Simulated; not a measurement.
# Ionising uranium step by step, U⁴⁶⁺ to U⁶⁸⁺

Wanted: the ionisation ladder of uranium and its errors against NIST. Each value is a difference of total energies (Δ-SCF).

Program: a radial shooting solver on a logarithmic mesh, Libxc functionals. Level of theory: scalar-relativistic Kohn-Sham, SCAN, spin-polarised, spherical densities, finite nucleus; open shells are filled with parallel spins first. These are calculated values, not measurements, unless marked.

**1. The atom as given**

- element: uranium (Z = 92)
- charges: 46 to 68
- first configuration: [Kr] 4d10
- last configuration: [Ar] 3d6

Outer shells as boxes (Hund's rule):

U⁴⁶⁺
```
[Kr] core
4d [↑↓][↑↓][↑↓][↑↓][↑↓]
```

U⁶⁸⁺
```
[Ar] core
3d [↑↓][↑ ][↑ ][↑ ][↑ ]
```

**2. U⁴⁶⁺, [Kr] 4d10**

Input:

```text
Z 92
configuration [Kr] 4d10
relativity scalar-relativistic
functional scan,scan
spin polarised
nucleus finite rms 5.8571 fm
c 137.035999084
```

**3. U⁴⁷⁺, [Kr] 4d9**

Input: that of step 2 with these lines changed.

```diff
@@ -1,3 +1,3 @@
 Z 92
-configuration [Kr] 4d10
+configuration [Kr] 4d9
 relativity scalar-relativistic
```

**4. U⁴⁸⁺, [Kr] 4d8**

Input: that of step 3 with these lines changed.

```diff
@@ -1,3 +1,3 @@
 Z 92
-configuration [Kr] 4d9
+configuration [Kr] 4d8
 relativity scalar-relativistic
```

**5. U⁴⁹⁺, [Kr] 4d7**

Input: that of step 4 with these lines changed.

```diff
@@ -1,3 +1,3 @@
 Z 92
-configuration [Kr] 4d8
+configuration [Kr] 4d7
 relativity scalar-relativistic
```

**6. U⁵⁰⁺, [Kr] 4d6**

Input: that of step 5 with these lines changed.

```diff
@@ -1,3 +1,3 @@
 Z 92
-configuration [Kr] 4d7
+configuration [Kr] 4d6
 relativity scalar-relativistic
```

**7. U⁵¹⁺, [Kr] 4d5**

Input: that of step 6 with these lines changed.

```diff
@@ -1,3 +1,3 @@
 Z 92
-configuration [Kr] 4d6
+configuration [Kr] 4d5
 relativity scalar-relativistic
```

**8. U⁵²⁺, [Kr] 4d4**

Input: that of step 7 with these lines changed.

```diff
@@ -1,3 +1,3 @@
 Z 92
-configuration [Kr] 4d5
+configuration [Kr] 4d4
 relativity scalar-relativistic
```

**9. U⁵³⁺, [Kr] 4d3**

Input: that of step 8 with these lines changed.

```diff
@@ -1,3 +1,3 @@
 Z 92
-configuration [Kr] 4d4
+configuration [Kr] 4d3 5s0 5p0
 relativity scalar-relativistic
```

**10. U⁵⁴⁺, [Kr] 4d2**

Input: that of step 9 with these lines changed.

```diff
@@ -1,3 +1,3 @@
 Z 92
-configuration [Kr] 4d3 5s0 5p0
+configuration [Kr] 4d2
 relativity scalar-relativistic
```

**11. U⁵⁵⁺, [Kr] 4d1**

Input: that of step 10 with these lines changed.

```diff
@@ -1,3 +1,3 @@
 Z 92
-configuration [Kr] 4d2
+configuration [Kr] 4d1 5s0 5p0
 relativity scalar-relativistic
```

**12. U⁵⁶⁺, [Kr]**

Input: that of step 11 with these lines changed.

```diff
@@ -1,3 +1,3 @@
 Z 92
-configuration [Kr] 4d1 5s0 5p0
+configuration [Kr]
 relativity scalar-relativistic
```

**13. U⁵⁷⁺, [Ar] 3d10 4s2 4p5**

Input: that of step 12 with these lines changed.

```diff
@@ -1,3 +1,3 @@
 Z 92
-configuration [Kr]
+configuration [Ar] 3d10 4s2 4p5 5s0 4d0
 relativity scalar-relativistic
```

**14. U⁵⁸⁺, [Ar] 3d10 4s2 4p4**

Input:

```text
Z 92
configuration [Ar] 3d10 4s2 4p4
relativity scalar-relativistic
functional scan,scan
spin polarised
nucleus finite rms 5.8571 fm
c 137.035999084
```

**15. U⁵⁹⁺, [Ar] 3d10 4s2 4p3**

Input:

```text
Z 92
configuration [Ar] 3d10 4s2 4p3 5s0 4d0
relativity scalar-relativistic
functional scan,scan
spin polarised
nucleus finite rms 5.8571 fm
c 137.035999084
```

**16. U⁶⁰⁺, [Ar] 3d10 4s2 4p2**

Input:

```text
Z 92
configuration [Ar] 3d10 4s2 4p2
relativity scalar-relativistic
functional scan,scan
spin polarised
nucleus finite rms 5.8571 fm
c 137.035999084
```

**17. U⁶¹⁺, [Ar] 3d10 4s2 4p1**

Input:

```text
Z 92
configuration [Ar] 3d10 4s2 4p1
relativity scalar-relativistic
functional scan,scan
spin polarised
nucleus finite rms 5.8571 fm
c 137.035999084
```

**18. U⁶²⁺, [Ar] 3d10 4s2**

Input:

```text
Z 92
configuration [Ar] 3d10 4s2 4p0 5s0
relativity scalar-relativistic
functional scan,scan
spin polarised
nucleus finite rms 5.8571 fm
c 137.035999084
```

**19. U⁶³⁺, [Ar] 3d10 4s1**

Input:

```text
Z 92
configuration [Ar] 3d10 4s1
relativity scalar-relativistic
functional scan,scan
spin polarised
nucleus finite rms 5.8571 fm
c 137.035999084
```

**20. U⁶⁴⁺, [Ar] 3d10**

Input: that of step 19 with these lines changed.

```diff
@@ -1,3 +1,3 @@
 Z 92
-configuration [Ar] 3d10 4s1
+configuration [Ar] 3d10
 relativity scalar-relativistic
```

**21. U⁶⁵⁺, [Ar] 3d9**

Input: that of step 20 with these lines changed.

```diff
@@ -1,3 +1,3 @@
 Z 92
-configuration [Ar] 3d10
+configuration [Ar] 3d9
 relativity scalar-relativistic
```

**22. U⁶⁶⁺, [Ar] 3d8**

Input: that of step 21 with these lines changed.

```diff
@@ -1,3 +1,3 @@
 Z 92
-configuration [Ar] 3d9
+configuration [Ar] 3d8
 relativity scalar-relativistic
```

**23. U⁶⁷⁺, [Ar] 3d7**

Input: that of step 22 with these lines changed.

```diff
@@ -1,3 +1,3 @@
 Z 92
-configuration [Ar] 3d8
+configuration [Ar] 3d7 4s0 4p0
 relativity scalar-relativistic
```

**24. U⁶⁸⁺, [Ar] 3d6**

Input: that of step 23 with these lines changed.

```diff
@@ -1,3 +1,3 @@
 Z 92
-configuration [Ar] 3d7 4s0 4p0
+configuration [Ar] 3d6 4s0 4p0
 relativity scalar-relativistic
```

**Question.** What will these runs give? Wanted: for each run, species; configuration; Δ-SCF; −ε(HOMO); NIST; error.

As calculated:

```csv
species,configuration,Δ-SCF (eV),−ε(HOMO) (eV),NIST (eV),error (%)
U⁴⁶⁺,[Kr] 4d10,2605.3,2572.8,2578 (theory),+1.1
U⁴⁷⁺,[Kr] 4d9,2674.7,2642.0,2646 (theory),+1.1
U⁴⁸⁺,[Kr] 4d8,2744.4,2711.6,2718 (theory),+1.0
U⁴⁹⁺,[Kr] 4d7,2814.1,2781.3,2794 (theory),+0.7
U⁵⁰⁺,[Kr] 4d6,2884.0,2851.2,2867 (theory),+0.6
U⁵¹⁺,[Kr] 4d5,2979.2,2945.1,2938 (theory),+1.4
U⁵²⁺,[Kr] 4d4,3051.7,3017.6,3073 (theory),-0.7
U⁵³⁺,[Kr] 4d3,3124.6,3090.3,3147 (theory),-0.7
U⁵⁴⁺,[Kr] 4d2,3197.5,3163.1,3228 (theory),-0.9
U⁵⁵⁺,[Kr] 4d1,3270.6,3236.1,3301 (theory),-0.9
U⁵⁶⁺,[Kr],3689.9,3657.1,3602 (theory),+2.4
U⁵⁷⁺,[Ar] 3d10 4s2 4p5,3760.7,3728.5,3675 (theory),+2.3
U⁵⁸⁺,[Ar] 3d10 4s2 4p4,3830.2,3798.8,3753 (theory),+2.1
U⁵⁹⁺,[Ar] 3d10 4s2 4p3,3927.9,3894.4,3827 (theory),+2.6
U⁶⁰⁺,[Ar] 3d10 4s2 4p2,4000.3,3967.1,4214 (theory),-5.1
U⁶¹⁺,[Ar] 3d10 4s2 4p1,4070.9,4038.7,4299 (theory),-5.3
U⁶²⁺,[Ar] 3d10 4s2,4529.2,4500.6,4513 (theory),+0.4
U⁶³⁺,[Ar] 3d10 4s1,4614.0,4585.1,4598 (semi-emp.),+0.3
U⁶⁴⁺,[Ar] 3d10,7481.6,7403.4,7393 (theory),+1.2
U⁶⁵⁺,[Ar] 3d9,7648.9,7570.3,7550 (theory),+1.3
U⁶⁶⁺,[Ar] 3d8,7816.4,7737.6,7730 (theory),+1.1
U⁶⁷⁺,[Ar] 3d7,7984.0,7905.2,7910 (theory),+0.9
```

What this shows: Reference values: NIST Atomic Spectra Database (exp. measured, semi-emp. semi-empirical, theory a theoretical value adopted there). Per unit of the charge left behind, the cost jumps most at U⁶⁴⁺ ([Ar] 3d10): from 4614.0 to 7481.6 eV. There the highest level belongs to another shell. Minus the highest eigenvalue gives 99 to 99 % of the Δ-SCF value along the ladder. Open shells are spherical and high-spin; term and fine-structure splittings are not resolved. Spin-orbit splitting is averaged out at the scalar-relativistic level.

Time and hardware: 23 timed runs behind this took 0.17 to 2 s of wall time each (median 0.23 s), on one thread (processor not recorded).
